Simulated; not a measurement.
**InGaP₂: the γ surface of a lattice plane**

Aim: map the energy of InGaP2 (R3m, No. 160; 12 atoms in the cell) over two coordinates, and find its wells, ridges and stiffness.

Method: DFT LDA, scalar-relativistic, plane waves, PAW.

2 further runs of the same task are left out: 1 that didn't finish, 1 set aside as unsound or not needed.

## Step 1: Starting point

The structure is trigonal, space group R3m (No. 160). The conventional cell has a = 4.055 Å, b = 4.055 Å, c = 19.903 Å, α = 90.00°, β = 90.00°, γ = 120.00°. Around In (site symmetry 3m) lie 4 P at 2.52 to 2.58 Å. Ga (site symmetry 3m) is surrounded by 4 P at 2.38 to 2.45 Å. Around P (site symmetry 3m) lie 1 Ga at 2.38 Å and 3 In at 2.52 Å. P (site symmetry 3m) has 3 Ga at 2.45 Å and 1 In at 2.58 Å as nearest neighbours.

As a file:

```cif
data_structure
_symmetry_space_group_name_H-M 'R3m:H'
_symmetry_Int_Tables_number 160
_cell_length_a 4.0547
_cell_length_b 4.0547
_cell_length_c 19.9030
_cell_angle_alpha 90.000
_cell_angle_beta 90.000
_cell_angle_gamma 120.000
_cell_volume 283.38
loop_
_atom_site_label
_atom_site_type_symbol
_atom_site_symmetry_multiplicity
_atom_site_Wyckoff_symbol
_atom_site_fract_x
_atom_site_fract_y
_atom_site_fract_z
_atom_site_occupancy
In1 In 3 a 0.33333 0.66667 0.16642 1
Ga1 Ga 3 a 0.66667 0.33333 0.33311 1
P1 P 3 a 0.66667 0.33333 0.21376 1
P2 P 3 a 0.33333 0.66667 0.03671 1
```

The structure comes from the Materials Project (structure only).

## Step 2: Quick check of gap, pressure and forces

File input.yaml:

```yaml
crystal:
  lattice:
    - [2.0273717651, 1.1705036343, 6.6343427726]
    - [-2.0273717651, 1.1705036343, 6.6343427726]
    - [0.0, -2.3410072687, 6.6343427726]
  atoms:
    - { symbol: In, position: [0.500247, 0.500247, 0.500247] }
    - { symbol: Ga, position: [0.000219, 0.000219, 0.000219] }
    - { symbol: P, position: [0.119575, 0.119575, 0.119575] }
    - { symbol: P, position: [0.629958, 0.629958, 0.629958] }
basis:
  ecutwfc: 420
kpoints:
  mp_grid: { grid: [6, 6, 6] }
hamiltonian:
  xc: lda
  pseudopotentials: { kind: paw, paw: { folder: soft_1 } }
scf:
  occupations: { method: gaussian, width: 0.1 }
output:
  forces: true
  stress: true
  eigenvalues: true
```

Command:

```sh
$ dft run input.yaml --threads 2 --pin off --max-ram 4096MiB --backend cpu --events-out ev --progress --plain --runs-dir out
```

What it wrote, shortened:

```text
Warning: <dir> the record states the generating functional pbe (its physics header spells it `PBE`), which answers neither for hamiltonian.xc's functional nor for the lda family's — results may be inconsistent (PPs are generated against a specific XC)
[...]
Warning: RAYON_NUM_THREADS=2 ignored (pool sized by the plan → 2); use --threads N
[...]
Pseudopotentials: kind: paw
Pseudopotential: In, paw, valence charge 13, recommended cutoff 420 eV (normal), <dir>
Pseudopotential: Ga, paw, valence charge 13, recommended cutoff 420 eV (normal), <dir>
Pseudopotential: P, paw, valence charge 5, recommended cutoff 420 eV (normal), <dir>
Functional definition: SPW92
[...]
Crystal: 4 atoms, lattice volume = 94.462 Å³
Basis set: ecut = 420 eV, 1853 PW (Γ), FFT grids on a1−a3, a2−a3, a3
[...]
SCF iter   9: F=-10617.126169 eV  HF=-10617.126169 eV  |F-HF|=9.96e-9  |Δ(HF+E_count)|=   3.28e-8  Δρ=4.05e-6  dr2=1.98e-8  ethr=2.78e-10  ⟨swp⟩=5.0  Hψ=2504  notcnv=0
[...]
SCF converged after 9 iterations
Free energy (F): -10617.126169 eV
[...]
E sigma→0 (E₀):  -10617.126154 eV
Entropy (-TS):   -0.000030 eV (-0.007 meV/atom)
Fermi energy:    6.594815 eV
[...]
--- Forces (eV/Å), atoms counted from 1 ---
  atom   1  In     0.00000000    -0.00000000     0.00529874
  atom   2  Ga     0.00000000    -0.00000000     0.04039752
  atom   3  P      0.00000000    -0.00000000     0.02125978
  atom   4  P      0.00000000     0.00000000    -0.06695259
[...]
--- Stress (GPa, compression-positive) ---
       -4.350808       0.000000       0.000000
        0.000000      -4.350808       0.000000
        0.000000       0.000000      -4.507180
  P = ⅓ Tr σ = -4.4029 GPa (-44.029 kbar)
--- Band table (eV; the first three rows and the last of 32) ---
[... band rows left out ...]
[...]
```

Run time: 6.9 s. Hardware: 2 threads of Arm Neoverse N1, shared host; peak memory 0.34 GiB.

Read-out: pressure -4.4 GPa, largest force 0.07 eV/Å, gap on this mesh 0.36 eV. By this gap the next run takes a mesh of 12×12×12 and a smearing of 0.02 eV.

## Step 3: Full relaxation

input.yaml: that of step 2 with these lines changed.

```diff
@@ -13,3 +13,3 @@
 kpoints:
-  mp_grid: { grid: [6, 6, 6] }
+  mp_grid: { grid: [12, 12, 12] }
 hamiltonian:
@@ -18,3 +18,3 @@
 scf:
-  occupations: { method: gaussian, width: 0.1 }
+  occupations: { method: gaussian, width: 0.02 }
 output:
@@ -23 +23,6 @@
   eigenvalues: true
+relax:
+  adjacent_minimum: "off"
+  f_tol: 0.005
+  max_steps: 80
+  cell: { stress_tol: 0.05 }
```

Command:

```sh
$ dft run input.yaml --threads 2 --pin off --max-ram 4096MiB --backend cpu --events-out ev --progress --plain --runs-dir out
```

What it wrote:

```text
Warning: <dir> the record states the generating functional pbe (its physics header spells it `PBE`), which answers neither for hamiltonian.xc's functional nor for the lda family's — results may be inconsistent (PPs are generated against a specific XC)
Warning: <dir> the record states the generating functional pbe (its physics header spells it `PBE`), which answers neither for hamiltonian.xc's functional nor for the lda family's — results may be inconsistent (PPs are generated against a specific XC)
Warning: <dir> the record states the generating functional pbe (its physics header spells it `PBE`), which answers neither for hamiltonian.xc's functional nor for the lda family's — results may be inconsistent (PPs are generated against a specific XC)
Warning: RAYON_NUM_THREADS=2 ignored (pool sized by the plan → 2); use --threads N
basis.fft_grid_basis auto: the FFT boxes are laid along the combinations [[1, 0, -1], [0, 1, -1], [0, 0, 1]] of the cell's own vectors, 4.055, 4.055 and 7.035 Å long. The dense box has 30×30×48 points. Along the cell's own vectors, as sized, it would have 48×48×48, 2.56 times as many. Of the 6 symmetry operations that the crystal satisfies within crystal.symmetry.tolerance (time reversal apart; of a slab, those that keep its plane) the dense box along the cell's own vectors carries 6, and the one as laid loses 4 of those. basis.fft_grid_basis: typed keeps the cell's own vectors: state it where this run's energies or levels are differenced outside the engine with another run's, or held beside a run that keeps those vectors.
Engine: dft, aarch64-unknown-linux-gnu
Pseudopotentials: kind: paw
Pseudopotential: In, paw, valence charge 13, recommended cutoff 420 eV (normal), <dir>
Pseudopotential: Ga, paw, valence charge 13, recommended cutoff 420 eV (normal), <dir>
Pseudopotential: P, paw, valence charge 5, recommended cutoff 420 eV (normal), <dir>
Functional definition: SPW92
  exchange = slater_x
  correlation = pw_c
Crystal: 4 atoms, lattice volume = 94.462 Å³
Basis set: ecut = 420 eV, 1853 PW (Γ), FFT grids on a1−a3, a2−a3, a3
Bands: 22, of which v1, the nominal top of the filled ones, is band 18 counted from 1 (17 counted from 0)
Symmetry: 6 space group operations
Space group: R3m (ITA 160), of the structure as read, at distance tolerance 4.6e-5 Å
k-points: 189 of 1728 (time reversal used)
Non-local potential: In, projectors of the file, l = 0: 2, l = 1: 2, l = 2: 2, l = 3: 1
Non-local potential: Ga, projectors of the file, l = 0: 2, l = 1: 2, l = 2: 3, l = 3: 1
Non-local potential: P, projectors of the file, l = 0: 2, l = 1: 2, l = 2: 1
PAW form: soft (Blöchl's): semilocal exchange-correlation on the pseudo side does not see the compensation charge
PAW frozen core: In, regenerated for the run's functional, and the local potential with it (the file was generated under x = pbe(κ = 0.804, μ = 0.2195149727645171), c = pbe(β = 0.06672455060314922))
PAW frozen core: Ga, regenerated for the run's functional, and the local potential with it (the file was generated under x = pbe(κ = 0.804, μ = 0.2195149727645171), c = pbe(β = 0.06672455060314922))
PAW frozen core: P, regenerated for the run's functional, and the local potential with it (the file was generated under x = pbe(κ = 0.804, μ = 0.2195149727645171), c = pbe(β = 0.06672455060314922))
PAW one-centre angular grid: In, 590 points (default); XC on 64 Gauss nodes
PAW one-centre angular grid: Ga, 590 points (default); XC on 64 Gauss nodes
PAW one-centre angular grid: P, 110 points (default); XC on 64 Gauss nodes
Initial density: superposition of atomic densities (chi_scale 0.1, normalization cell, long waves kept (reshape's long-wave potential 0.02 eV rms))
Initial wavefunctions: pseudopotential atomic-orbital guess
Functional: x = slater, c = lda
SCF iter   1: F=—  HF=-10617.553437 eV  |F-HF|=—  |Δ(HF+E_count)|=         —  Δρ=3.58e-2  dr2=1.36e0  ethr=3.10e-3  ⟨swp⟩=7.1  Hψ=23646  notcnv=0
preconditioner: auto → Resta (q_TF=auto, 2.323 Å⁻¹)  ε∞=4.0  [insulator: Δε(μ)=0.748 eV  Ē_g=13.178 eV  σ=0.020 eV  W_gap=1.00  n_scr=22 (ndim 8)  ℏωp=22.9 eV  f_vac=0.000  D(μ)=0.00/eV (n_scr^D=0)  ε∞_Penn≈4.0]
SCF iter   2: F=—  HF=-10617.220736 eV  |F-HF|=—  |Δ(HF+E_count)|=   3.33e-1  Δρ=1.97e-2  dr2=3.14e-1  ethr=3.10e-3  ⟨swp⟩=2.8  Hψ=7404  notcnv=0
SCF iter   3: F=—  HF=-10617.153406 eV  |F-HF|=—  |Δ(HF+E_count)|=   6.73e-2  Δρ=4.22e-3  dr2=2.07e-2  ethr=8.72e-4  ⟨swp⟩=2.5  Hψ=7999  notcnv=0
SCF iter   4: F=—  HF=-10617.144958 eV  |F-HF|=—  |Δ(HF+E_count)|=   8.45e-3  Δρ=2.07e-3  dr2=4.49e-3  ethr=5.75e-5  ⟨swp⟩=3.1  Hψ=9037  notcnv=0
SCF iter   5: F=—  HF=-10617.142751 eV  |F-HF|=—  |Δ(HF+E_count)|=   2.21e-3  Δρ=7.40e-4  dr2=5.83e-4  ethr=1.25e-5  ⟨swp⟩=2.0  Hψ=8324  notcnv=0
SCF iter   6: F=—  HF=-10617.142941 eV  |F-HF|=—  |Δ(HF+E_count)|=   1.90e-4  Δρ=2.35e-4  dr2=4.48e-5  ethr=1.62e-6  ⟨swp⟩=3.0  Hψ=7999  notcnv=0
SCF iter   7: F=—  HF=-10617.142948 eV  |F-HF|=—  |Δ(HF+E_count)|=   7.03e-6  Δρ=2.97e-5  dr2=6.60e-7  ethr=1.24e-7  ⟨swp⟩=2.0  Hψ=6607  notcnv=0
SCF iter   8: F=-10617.142948 eV  HF=-10617.142948 eV  |F-HF|=2.72e-9  |Δ(HF+E_count)|=   6.83e-7  Δρ=9.15e-6  dr2=8.67e-8  ethr=2.78e-10  ⟨swp⟩=8.2  Hψ=22091  notcnv=0
SCF 1 converged in 8 iterations: F = -10617.142948 eV  dr2 = 8.67e-8
relax step   1: F+E_penalty+E_count = -10617.14294844 eV  Δ(F+E_penalty+E_count) = +0.000e0 eV  max|allowed force component| = 7.145e-2 eV/Å  Δτ_max = 0.0000 Å  P = -4.390 GPa  Ω = 94.462 Å³  (8 SCF iters, dr2 threshold 1.00e-7 eV, accepted)
Crystal: 4 atoms, lattice volume = 88.519 Å³
Basis set: ecut = 420 eV, 1737 PW (Γ), FFT grids on a1−a3, a2−a3, a3
Initial density: handed on by an earlier stage of this run
Initial wavefunctions: those handed on with the density
iter 1 solved again at ethr=4.47e-5 eV; its pass at ethr=3.10e-3 eV (dr2=1.61e-2 eV) is discarded
SCF iter   1: F=—  HF=-10617.229927 eV  |F-HF|=—  |Δ(HF+E_count)|=         —  Δρ=3.45e-3  dr2=1.61e-2  ethr=4.47e-5  ⟨swp⟩=2.5  Hψ=27909  notcnv=0
preconditioner: auto → Resta (q_TF=auto, 2.348 Å⁻¹)  ε∞=4.0  [insulator: Δε(μ)=0.720 eV  Ē_g=13.597 eV  σ=0.020 eV  W_gap=1.00  n_scr=22 (ndim 8)  ℏωp=23.7 eV  f_vac=0.001  D(μ)=0.00/eV (n_scr^D=0)  ε∞_Penn≈4.0]
SCF iter   2: F=—  HF=-10617.225545 eV  |F-HF|=—  |Δ(HF+E_count)|=   4.38e-3  Δρ=1.70e-3  dr2=3.65e-3  ethr=4.47e-5  ⟨swp⟩=2.0  Hψ=5814  notcnv=0
SCF iter   3: F=—  HF=-10617.224640 eV  |F-HF|=—  |Δ(HF+E_count)|=   9.05e-4  Δρ=3.87e-4  dr2=2.03e-4  ethr=1.01e-5  ⟨swp⟩=2.0  Hψ=5670  notcnv=0
SCF iter   4: F=—  HF=-10617.224641 eV  |F-HF|=—  |Δ(HF+E_count)|=   1.14e-6  Δρ=1.32e-4  dr2=1.60e-5  ethr=5.63e-7  ⟨swp⟩=2.1  Hψ=7400  notcnv=0
SCF iter   5: F=—  HF=-10617.224634 eV  |F-HF|=—  |Δ(HF+E_count)|=   7.31e-6  Δρ=7.44e-5  dr2=3.47e-6  ethr=4.44e-8  ⟨swp⟩=2.0  Hψ=7549  notcnv=0
SCF iter   6: F=-10617.224633 eV  HF=-10617.224633 eV  |F-HF|=3.18e-10  |Δ(HF+E_count)|=   7.55e-7  Δρ=2.13e-5  dr2=3.45e-7  ethr=1.11e-9  ⟨swp⟩=5.7  Hψ=23718  notcnv=0
SCF 2 converged in 6 iterations: F = -10617.224633 eV  dr2 = 3.45e-7
relax step   2: F+E_penalty+E_count = -10617.22463315 eV  Δ(F+E_penalty+E_count) = -8.168e-2 eV  max|allowed force component| = 2.915e-1 eV/Å  Δτ_max = 0.0215 Å  P = +0.096 GPa  Ω = 88.519 Å³  energy of the carried Pulay correction = +6.658e-4 eV  (6 SCF iters, dr2 threshold 4.00e-7 eV, accepted)
Crystal: 4 atoms, lattice volume = 88.435 Å³
iter 1 solved again at ethr=4.00e-6 eV; its pass at ethr=3.10e-3 eV (dr2=1.44e-3 eV) is discarded
SCF iter   1: F=—  HF=-10617.230028 eV  |F-HF|=—  |Δ(HF+E_count)|=         —  Δρ=1.12e-3  dr2=1.65e-3  ethr=4.00e-6  ⟨swp⟩=3.0  Hψ=26178  notcnv=0
preconditioner: auto → Resta (q_TF=auto, 2.349 Å⁻¹)  ε∞=4.0  [insulator: Δε(μ)=0.693 eV  Ē_g=13.591 eV  σ=0.020 eV  W_gap=1.00  n_scr=22 (ndim 8)  ℏωp=23.7 eV  f_vac=0.005  D(μ)=0.00/eV (n_scr^D=0)  ε∞_Penn≈4.0]
SCF iter   2: F=—  HF=-10617.229712 eV  |F-HF|=—  |Δ(HF+E_count)|=   3.16e-4  Δρ=5.77e-4  dr2=2.54e-4  ethr=4.00e-6  ⟨swp⟩=2.0  Hψ=4983  notcnv=0
SCF iter   3: F=—  HF=-10617.229669 eV  |F-HF|=—  |Δ(HF+E_count)|=   4.34e-5  Δρ=1.61e-4  dr2=2.39e-5  ethr=7.06e-7  ⟨swp⟩=2.2  Hψ=5416  notcnv=0
SCF iter   4: F=—  HF=-10617.229664 eV  |F-HF|=—  |Δ(HF+E_count)|=   4.46e-6  Δρ=2.69e-5  dr2=9.85e-7  ethr=6.65e-8  ⟨swp⟩=2.6  Hψ=6809  notcnv=0
SCF iter   5: F=-10617.229664 eV  HF=-10617.229664 eV  |F-HF|=3.87e-7  |Δ(HF+E_count)|=   1.09e-7  Δρ=1.52e-5  dr2=2.06e-7  ethr=1.11e-9  ⟨swp⟩=8.5  Hψ=21788  notcnv=0
SCF 3 converged in 5 iterations: F = -10617.229664 eV  dr2 = 2.06e-7
relax step   3: F+E_penalty+E_count = -10617.22966368 eV  Δ(F+E_penalty+E_count) = -5.031e-3 eV  max|allowed force component| = 7.605e-2 eV/Å  Δτ_max = 0.0264 Å  P = +0.047 GPa  Ω = 88.435 Å³  energy of the carried Pulay correction = +6.755e-4 eV  (5 SCF iters, dr2 threshold 4.00e-7 eV, accepted)
Crystal: 4 atoms, lattice volume = 88.531 Å³
iter 1 solved again at ethr=2.22e-7 eV; its pass at ethr=3.10e-3 eV (dr2=7.99e-5 eV) is discarded
SCF iter   1: F=—  HF=-10617.230104 eV  |F-HF|=—  |Δ(HF+E_count)|=         —  Δρ=2.81e-4  dr2=8.58e-5  ethr=2.22e-7  ⟨swp⟩=3.8  Hψ=27063  notcnv=0
preconditioner: auto → Resta (q_TF=auto, 2.348 Å⁻¹)  ε∞=4.0  [insulator: Δε(μ)=0.672 eV  Ē_g=13.589 eV  σ=0.020 eV  W_gap=1.00  n_scr=22 (ndim 8)  ℏωp=23.7 eV  f_vac=0.005  D(μ)=0.00/eV (n_scr^D=0)  ε∞_Penn≈4.0]
SCF iter   2: F=—  HF=-10617.230087 eV  |F-HF|=—  |Δ(HF+E_count)|=   1.73e-5  Δρ=1.51e-4  dr2=1.83e-5  ethr=2.22e-7  ⟨swp⟩=2.0  Hψ=4887  notcnv=0
SCF iter   3: F=—  HF=-10617.230083 eV  |F-HF|=—  |Δ(HF+E_count)|=   4.19e-6  Δρ=3.57e-5  dr2=1.36e-6  ethr=5.08e-8  ⟨swp⟩=2.9  Hψ=7557  notcnv=0
SCF iter   4: F=—  HF=-10617.230082 eV  |F-HF|=—  |Δ(HF+E_count)|=   3.45e-7  Δρ=1.86e-5  dr2=2.89e-7  ethr=1.00e-9  ⟨swp⟩=8.6  Hψ=22081  notcnv=0
SCF iter   5: F=-10617.230082 eV  HF=-10617.230082 eV  |F-HF|=3.01e-9  |Δ(HF+E_count)|=   2.20e-7  Δρ=5.35e-6  dr2=2.92e-8  ethr=8.02e-10  ⟨swp⟩=5.9  Hψ=18576  notcnv=0
SCF 4 converged in 5 iterations: F = -10617.230082 eV  dr2 = 2.92e-8
relax step   4: F+E_penalty+E_count = -10617.23008213 eV  Δ(F+E_penalty+E_count) = -4.185e-4 eV  max|allowed force component| = 2.250e-3 eV/Å  Δτ_max = 0.0062 Å  P = -0.012 GPa  Ω = 88.531 Å³  energy of the carried Pulay correction = +6.644e-4 eV  (5 SCF iters, dr2 threshold 3.61e-7 eV, accepted)
Initial wavefunctions: pseudopotential atomic-orbital guess (no wavefunctions were taken with the density)
iter 1 solved again at ethr=5.26e-7 eV; its pass at ethr=3.10e-3 eV (dr2=1.89e-4 eV) is discarded
SCF iter   1: F=—  HF=-10617.229507 eV  |F-HF|=—  |Δ(HF+E_count)|=         —  Δρ=5.46e-5  dr2=6.80e-7  ethr=5.26e-7  ⟨swp⟩=4.3  Hψ=37254  notcnv=0
preconditioner: auto → Resta (q_TF=auto, 2.348 Å⁻¹)  ε∞=4.0  [insulator: Δε(μ)=0.677 eV  Ē_g=13.589 eV  σ=0.020 eV  W_gap=1.00  n_scr=22 (ndim 8)  ℏωp=23.7 eV  f_vac=0.005  D(μ)=0.00/eV (n_scr^D=0)  ε∞_Penn≈4.0]
SCF iter   2: F=—  HF=-10617.229506 eV  |F-HF|=—  |Δ(HF+E_count)|=   1.73e-6  Δρ=4.16e-5  dr2=6.05e-7  ethr=1.89e-9  ⟨swp⟩=2.7  Hψ=7874  notcnv=0
SCF iter   3: F=—  HF=-10617.229505 eV  |F-HF|=—  |Δ(HF+E_count)|=   2.41e-8  Δρ=6.30e-6  dr2=1.62e-8  ethr=1.68e-9  ⟨swp⟩=2.0  Hψ=6515  notcnv=0
SCF iter   4: F=—  HF=-10617.229505 eV  |F-HF|=—  |Δ(HF+E_count)|=   7.49e-8  Δρ=1.40e-6  dr2=1.79e-9  ethr=4.49e-11  ⟨swp⟩=2.0  Hψ=7560  notcnv=0
SCF iter   5: F=—  HF=-10617.229505 eV  |F-HF|=—  |Δ(HF+E_count)|=   1.90e-9  Δρ=7.73e-7  dr2=4.02e-10  ethr=4.96e-12  ⟨swp⟩=2.0  Hψ=7539  notcnv=0
SCF iter   6: F=-10617.229505 eV  HF=-10617.229505 eV  |F-HF|=3.64e-12  |Δ(HF+E_count)|=  5.71e-10  Δρ=1.53e-7  dr2=2.93e-11  ethr=1.00e-12  ⟨swp⟩=5.5  Hψ=23976  notcnv=0
SCF 5 converged in 6 iterations: F = -10617.229505 eV  dr2 = 2.93e-11
relax step   5: F+E_penalty+E_count = -10617.22950542 eV  Δ(F+E_penalty+E_count) = +5.767e-4 eV  max|allowed force component| = 2.250e-3 eV/Å  Δτ_max = 0.0000 Å  P = -0.017 GPa  Ω = 88.531 Å³  stress off target by 2.55e-2 GPa  SCF on the basis re-selected at this cell (its energy is not comparable with the rows above)  (6 SCF iters)
basis re-selected at this cell: Δ(F+E_penalty+E_count) = +5.767e-4 eV, ΔP = -0.005 GPa vs the last step (what re-selecting the basis moved, of the pressure what is left beyond the Pulay correction that the steps carried, after the strain that the cell walked since its last selection, with what the two solves' SCF thresholds leave and, on support functions, any second-order correction that the steps lacked; it is no measure of the basis error at this ecutwfc). The dense FFT grid was sized anew with the basis: this SCF ran on 27×27×48 points, the steps before it on 30×30×48, so part of this shift can come from that change (see relax.cell in the input reference). This SCF's stress stands 2.55e-2 GPa from its target on what of the cell is left free (relax.cell.stress_tol is 5.00e-2 GPa) and its largest allowed force component is 2.25e-3 eV/Å (relax.f_tol is 5.00e-3 eV/Å): within both
SCF converged after 6 iterations
Free energy (F): -10617.229505 eV
Harris-Foulkes:  -10617.229505 eV  (|F-HF|=3.64e-12)
Internal energy: -10617.229505 eV  (E = F + TS)
E sigma→0 (E₀):  -10617.229505 eV
Fermi energy:    7.588208 eV
--- Per-component energies (eV) ---
  E_band       = -111.605789
  E_kinetic    = 471.239195
  E_local      = -3000.130083  (includes V_loc(G=0)·N_el)
  E_nonlocal   = 306.480324
  E_hartree    = 1543.851799
  E_xc         = -349.924451
  E_vxc        = -270.147657  (∫ρ·V_xc dr)
  E_paw        = -7044.324125  (= ΣΔE_a)
  E_vpaw       = -706.751099  (= ΣTr[D̂ρ^β])
  E_aug_tail   = -0.000158  (compensation charges beyond the density's cutoff)
  E_ewald      = -2546.669726
  E_core_change = 2.247719  (= ΣΔE_core)
  E_smearing   = -0.000000  (= −TS)
  E_closure    = 0.000000  (closes the sum)
  Σ components = -10617.229505   (vs F -10617.229505, Δ=0.00e0)
--- Forces (eV/Å), atoms counted from 1 ---
  atom   1  In    -0.00000000    -0.00000000     0.00225050
  atom   2  Ga    -0.00000000     0.00000000    -0.00042917
  atom   3  P     -0.00000000     0.00000000    -0.00072267
  atom   4  P     -0.00000000     0.00000000    -0.00109787
  max |Σ_I F_I| component: 7.96e-7 eV/Å
--- Stress (GPa, compression-positive) ---
       -0.012788       0.000000       0.000000
        0.000000      -0.012788       0.000000
        0.000000       0.000000      -0.025482
  P = ⅓ Tr σ = -0.0170 GPa (-0.170 kbar)
--- Band table (eV; the first three rows and the last of 189) ---
  k-point 0: bands = ["-7.7257", "-7.6574", "-7.6574", "-7.5861", "-7.5861", "-7.1255", "-7.0451", "-7.0451", "-6.8760", "-6.8760", "-5.0697", "-3.0528", "0.6891", "5.9413", "5.9413", "7.0151", "7.2496", "7.2496", "7.9264", "8.8845", "10.9139", "10.9139"]
  k-point 1: bands = ["-7.7248", "-7.6601", "-7.6553", "-7.5871", "-7.5858", "-7.1265", "-7.0487", "-7.0394", "-6.8796", "-6.8754", "-4.9881", "-2.9984", "0.7428", "5.3272", "5.8434", "6.4725", "6.9437", "7.0749", "8.5736", "9.3457", "10.7856", "11.1585"]
  k-point 2: bands = ["-7.7230", "-7.6667", "-7.6495", "-7.5898", "-7.5850", "-7.1376", "-7.0494", "-7.0245", "-6.8887", "-6.8728", "-4.7491", "-2.8439", "0.8806", "4.2998", "5.3037", "5.6039", "6.5947", "6.6702", "9.2683", "9.9598", "10.6096", "11.5048"]
  k-point 188: bands = ["-7.7234", "-7.6566", "-7.6566", "-7.5853", "-7.5853", "-7.1342", "-7.0465", "-7.0465", "-6.8765", "-6.8765", "-4.4698", "-4.1349", "3.1588", "3.4451", "6.1619", "6.1619", "6.8371", "6.8371", "8.3894", "9.6121", "11.4148", "11.4148"]
--- Relaxed structure (4 steps of the walk, 4 accepted, 1 SCFs on fresh bases) ---
  F+E_penalty+E_count = -10617.22950542 eV   max|allowed force component| = 2.250e-3 eV/Å   (the final SCF, on the basis selected at the relaxed cell)
  cell:  # Å, volume = 88.5306 Å³
    - [1.9820002553273186, 1.1443083809307906, 6.505723218818317]
    - [-1.9820002553273186, 1.1443083809307906, 6.505723218818317]
    - [-4.841563216245479e-34, -2.2886167619106117, 6.505723218809693]
  atoms:
    - { symbol: In, position: [0.5007599921179132, 0.5007599921179132, 0.5007599921179131] }
    - { symbol: Ga, position: [2.8714181579594906e-5, 2.8714181579594906e-5, 2.871418157959502e-5] }
    - { symbol: P, position: [0.1193153604154089, 0.1193153604154089, 0.11931536041540888] }
    - { symbol: P, position: [0.6298949332850984, 0.6298949332850984, 0.6298949332850983] }
```

It took 3.2 min on 2 threads of Arm Neoverse N1, shared host; peak memory 0.6 GiB.

The steps of the relaxation:

| step | energy from step 1 (eV/cell) | largest force component (eV/Å) | pressure (GPa) | volume (Å³) |
| --- | --- | --- | --- | --- |
| 1 | 0.0000 | 0.0715 | -4.39 | 94.46 |
| 2 | -0.0817 | 0.2915 | 0.10 | 88.52 |
| 3 | -0.0867 | 0.0760 | 0.05 | 88.43 |
| 4 | -0.0871 | 0.0022 | -0.01 | 88.53 |
| 5 | -0.0866 | 0.0022 | -0.02 | 88.53 |

Step 1 is the start. Step 5 repeats the geometry before it on a plane-wave basis chosen anew for that cell, so its energy need not be comparable with the rows above.

Lengths and angles in the start's conventional setting:

|  | before | after | change |
| --- | --- | --- | --- |
| a (Å) | 4.055 | 3.964 | -2.2 % |
| b (Å) | 4.055 | 3.964 | -2.2 % |
| c (Å) | 19.903 | 19.517 | -1.9 % |
| volume (Å³/atom) | 23.62 | 22.13 | -6.3 % |
| shortest distance (Å) | 2.376 | 2.328 | -2.0 % |
| space group (0.01 Å) | R3m | R3m | same |

The run keeps the 6 symmetry operations of the start, so it could not have lowered the symmetry.

[end of part 1 of 4]
